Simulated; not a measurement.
# CH6InNO: single points with varied inputs, part 2 of 2

Gaussian basis; the settings change from run to run. The steps go on from the part before.

### 6 PBEsol/ANO-RCC-VTZP

Set apart from the defaults: charge -1, multiplicity 2, restricted open-shell orbitals, atoms shaken by 0.15 Å, a point charge of 1.00 e beside it.

Contents of in.yaml:

```yaml
crystal:
  periodic: [false, false, false]
  atoms:
    - {symbol: C, position_ang: [-1.003711, 1.392907, 0.731813]}
    - {symbol: In, position_ang: [0.181540, -0.213402, -0.283749]}
    - {symbol: N, position_ang: [0.840039, -1.714432, 0.426372]}
    - {symbol: O, position_ang: [0.437396, -0.107226, -2.304019]}
    - {symbol: H, position_ang: [-1.474833, 2.031939, -0.250319]}
    - {symbol: H, position_ang: [-1.895963, 1.119359, 1.363040]}
    - {symbol: H, position_ang: [-0.346223, 2.047069, 1.327861]}
    - {symbol: H, position_ang: [1.512591, -2.585234, -0.300334]}
    - {symbol: H, position_ang: [1.148562, -1.807112, 1.614253]}
    - {symbol: H, position_ang: [0.769113, -0.536981, -2.698201]}
basis:
  gaussian: {orbitals: ANO-RCC-VTZP, point_charges: [{charge: 1.00, position_ang: [6.033, -0.738, -0.413]}]}
total_charge: -1
magnetization: {spin_polarized: false, initial_magnetization: 1}
hamiltonian: {xc: {name: PBEsol}}
```

Started as:

```bash
> dft run in.yaml --threads 4 --pin off --events-out ev --progress --plain --max-ram 10444MiB
```

The program printed:

```text
Functional definition: PBEsol
  name "PBEsol"
  cite "Perdew et al., Phys. Rev. Lett. 100, 136406 (2008) doi:10.1103/PhysRevLett.100.136406"
  cite "Perdew, Burke & Ernzerhof, Phys. Rev. Lett. 77, 3865 (1996) doi:10.1103/PhysRevLett.77.3865"
  parent pbesol
  exchange = pbesol_x
  correlation = pbesol_c
1632 factors; their error is unknown
mean field evaluation 1: about -164575.3621 eV, gradient 8.9e1 eV
mean field evaluation 2: about -164445.1878 eV, gradient 2.2e2 eV
mean field evaluation 4: about -164589.7826 eV, gradient 2.2e1 eV
mean field evaluation 8: about -164590.9345 eV, gradient 7.3e-1 eV
mean field evaluation 16: about -164590.8912 eV, gradient 2.1e-3 eV
mean field evaluation 32: about -164590.7582 eV, gradient 5.3e0 eV
mean field -164590.89115166 eV, -6048.6036861104 hartree, gradient 6.7e-5 eV, S^2 0.750000; 2 other end points of the search recorded, 0 dependent functions left out
reference -164590.89122590 eV, -6048.6036888389 hartree; 39, 38 occupied and 203, 204 virtual orbitals, 1632 factors
Total energy: -164590.89122590 eV, -6048.6036888389 hartree
Relativity: scalar
```

It took 12 s on 4 threads of Arm Neoverse V2, shared host; peak memory 0.77 GiB.

### 7 B2GP-PLYP/def2-SVP

This run has atoms shaken by 0.15 Å, high accuracy.

Contents of in.yaml:

```yaml
crystal:
  periodic: [false, false, false]
  atoms:
    - {symbol: C, position_ang: [-1.024267, 1.358313, 0.807868]}
    - {symbol: In, position_ang: [0.014094, 0.086691, -0.379876]}
    - {symbol: N, position_ang: [0.836824, -1.754035, 0.650709]}
    - {symbol: O, position_ang: [0.179622, 0.197204, -2.299182]}
    - {symbol: H, position_ang: [-1.422907, 1.907747, -0.123254]}
    - {symbol: H, position_ang: [-1.861057, 1.063050, 1.329594]}
    - {symbol: H, position_ang: [-0.611653, 1.724188, 1.022868]}
    - {symbol: H, position_ang: [1.660075, -2.213319, -0.181303]}
    - {symbol: H, position_ang: [0.896512, -1.852775, 1.469611]}
    - {symbol: H, position_ang: [0.518464, -0.583000, -2.509279]}
basis:
  gaussian: {orbitals: def2-SVP}
hamiltonian: {xc: {name: B2GP-PLYP}}
accuracy: high
```

The command is unchanged.

The program printed:

```text
Functional definition: B2GP-PLYP
  name "B2GP-PLYP"
  cite "Karton, Tarnopolsky, Lamère, Schatz & Martin, J. Phys. Chem. A 112, 12868 (2008) doi:10.1021/jp801805p"
  cite "Becke, Phys. Rev. A 38, 3098 (1988) doi:10.1103/PhysRevA.38.3098"
  cite "Lee, Yang & Parr, Phys. Rev. B 37, 785 (1988) doi:10.1103/PhysRevB.37.785"
  parameter a = 0.65
  parameter c = 0.36
  exchange = (1 - a)*b88_x + a*exact_x
  correlation = (1 - c)*lyp_c + c*(mp2_os + mp2_ss)
2370 factors; integrals over basis functions are off by at most 9.6e-9 eV
mean field evaluation 1: about -9789.8168 eV, gradient 7.6e1 eV
mean field evaluation 2: about -9789.9218 eV, gradient 7.6e1 eV
mean field evaluation 4: about -9802.0495 eV, gradient 1.1e1 eV
mean field evaluation 8: about -9802.3381 eV, gradient 8.2e-1 eV
mean field evaluation 16: about -9802.3399 eV, gradient 3.8e-4 eV
mean field -9802.33990819 eV, -360.2293473614 hartree, gradient 6.5e-8 eV, S^2 0.000000; 0 other end points of the search recorded, 0 dependent functions left out
7 core orbitals not correlated: weight in the atoms' cores, before any rotation towards them, 1.000 or more for the frozen orbitals, at most 0.000 for the correlated occupied ones
reference -9802.33992945 eV, -360.2293481426 hartree; 17, 17 occupied and 74, 74 virtual orbitals, 2370 factors
second order -19.18924638 eV of doubles, -0.00000000 eV of singles
Total energy: -9809.24805815 eV, -360.4832171898 hartree
```

Wall time 3.4 s (4 threads of Arm Neoverse V2, shared host); peak memory 0.41 GiB.

### 8 revPBE0/def2-SVP

Options: D3(BJ) with three-body dispersion.

Contents of in.yaml:

```yaml
crystal:
  periodic: [false, false, false]
  atoms:
    - {symbol: C, position_ang: [-1.040082, 1.461591, 0.671095]}
    - {symbol: In, position_ang: [0.082745, -0.085291, -0.265117]}
    - {symbol: N, position_ang: [0.900534, -1.764470, 0.507541]}
    - {symbol: O, position_ang: [0.266986, -0.010403, -2.252076]}
    - {symbol: H, position_ang: [-1.589214, 2.013835, -0.090379]}
    - {symbol: H, position_ang: [-1.739339, 1.039007, 1.392450]}
    - {symbol: H, position_ang: [-0.369015, 2.144218, 1.193236]}
    - {symbol: H, position_ang: [1.612909, -2.243248, -0.023011]}
    - {symbol: H, position_ang: [1.135885, -1.795741, 1.487957]}
    - {symbol: H, position_ang: [0.738590, -0.759508, -2.621687]}
basis:
  gaussian: {orbitals: def2-SVP}
hamiltonian: {xc: {name: revPBE0}, dispersion: d3bjatm}
output: {forces: true}
```

Same command.

The program printed:

```text
Functional definition: revPBE0
  name "revPBE0"
  cite "Zhang & Yang, Phys. Rev. Lett. 80, 890 (1998) doi:10.1103/PhysRevLett.80.890"
  cite "Adamo & Barone, J. Chem. Phys. 110, 6158 (1999) doi:10.1063/1.478522"
  cite "Perdew, Burke & Ernzerhof, Phys. Rev. Lett. 77, 3865 (1996) doi:10.1103/PhysRevLett.77.3865"
  parameter a = 0.25
  parameter kappa = 1.245
  parameter beta = 0.06672455060314922
  exchange = (1 - a)*pbe_x(kappa = kappa, mu = beta*pi^2/3) + a*exact_x
  correlation = pbe_c(beta = beta)
1071 factors; integrals over basis functions are off by at most 1.2e-3 eV
mean field evaluation 1: about -9826.8379 eV, gradient 8.2e1 eV
mean field evaluation 2: about -9803.2450 eV, gradient 1.3e2 eV
mean field evaluation 4: about -9840.8451 eV, gradient 7.3e0 eV
mean field evaluation 8: about -9841.1345 eV, gradient 9.7e-1 eV
mean field evaluation 16: about -9841.1370 eV, gradient 3.6e-5 eV
mean field -9841.13697087 eV, -361.6551131173 hartree, gradient 3.6e-5 eV, S^2 0.000000; 0 other end points of the search recorded, 0 dependent functions left out
the calculation of the forces begins
reference -9841.13701660 eV, -361.6551147978 hartree; 24, 24 occupied and 74, 74 virtual orbitals, 1071 factors
Total energy: -9841.47322170 eV, -361.6674701073 hartree
Atom 0 at    -1.040082     1.461591     0.671095 Å, force     0.047961    -0.068338    -0.017967 eV/Å
Atom 1 at     0.082745    -0.085291    -0.265117 Å, force    -0.037620     0.060307     0.118897 eV/Å
Atom 2 at     0.900534    -1.764470     0.507541 Å, force    -0.153719    -0.086621     0.000031 eV/Å
Atom 3 at     0.266986    -0.010403    -2.252076 Å, force    -0.062788     0.182402    -0.321280 eV/Å
Atom 4 at    -1.589214     2.013835    -0.090379 Å, force    -0.166759     0.165764    -0.223879 eV/Å
Atom 5 at    -1.739339     1.039007     1.392450 Å, force    -0.217842    -0.113802     0.213760 eV/Å
Atom 6 at    -0.369015     2.144218     1.193236 Å, force     0.196783     0.207661     0.151028 eV/Å
Atom 7 at     1.612909    -2.243248    -0.023011 Å, force     0.224541    -0.163585    -0.141295 eV/Å
Atom 8 at     1.135885    -1.795741     1.487957 Å, force     0.078459    -0.034649     0.299498 eV/Å
Atom 9 at     0.738590    -0.759508    -2.621687 Å, force     0.090984    -0.149139    -0.078793 eV/Å
Dipole moment:     0.207926    -0.087941     0.418071 e Å
```

It took 1.1 s on 4 threads of Arm Neoverse V2, shared host.

Largest force 0.375 eV/Å, dipole 2.28 D.

### 9 The runs in one table

| level | charge | multiplicity | geometry | functions | energy (eV) | time |
| --- | --- | --- | --- | --- | --- | --- |
| rPW86-PBE/def2-SVPD | 0 | 1 | relaxed | 143 | -9858.057 | 3 s |
| LC-wPBE/ANO-RCC-VTZP | 0 | 1 | shaken | 242 | -164690.610 | 9.5 s |
| revPBE/STO-3G | -1 | 2 | relaxed, point charge | 48 | -159290.763 | 0.9 s |
| revPBE0/def2-TZVPD | 0 | 1 | shaken | 224 | -9847.483 | 2.5 s |
| PBEsol/ANO-RCC-VTZP | -1 | 2 | shaken, point charge | 242 | -164590.891 | 12 s |
| B2GP-PLYP/def2-SVP | 0 | 1 | shaken | 98 | -9809.248 | 3.4 s |
| revPBE0/def2-SVP | 0 | 1 | relaxed | 98 | -9841.473 | 1.1 s |

### 10 What came out

What follows sums up all 2 parts.

```
                                         quantity                      value
                                             runs                          7
                                         quickest       revPBE/STO-3G, 0.9 s
                                          slowest  PBEsol/ANO-RCC-VTZP, 12 s
spread of total energies, same state and geometry                    16.6 eV
                  dipole, same state and geometry             2.23 to 2.28 D
```

Run time spans a factor of 13, from revPBE/STO-3G to PBEsol/ANO-RCC-VTZP. The jobs differ in tasks and options as well as level. At the PBE0-D4/def2-TZVP geometry and in the same state, runs without warnings or point charges leave forces up to 1.06 eV/Å (rPW86-PBE/def2-SVPD), against 21.1 eV/Å where the atoms were moved.
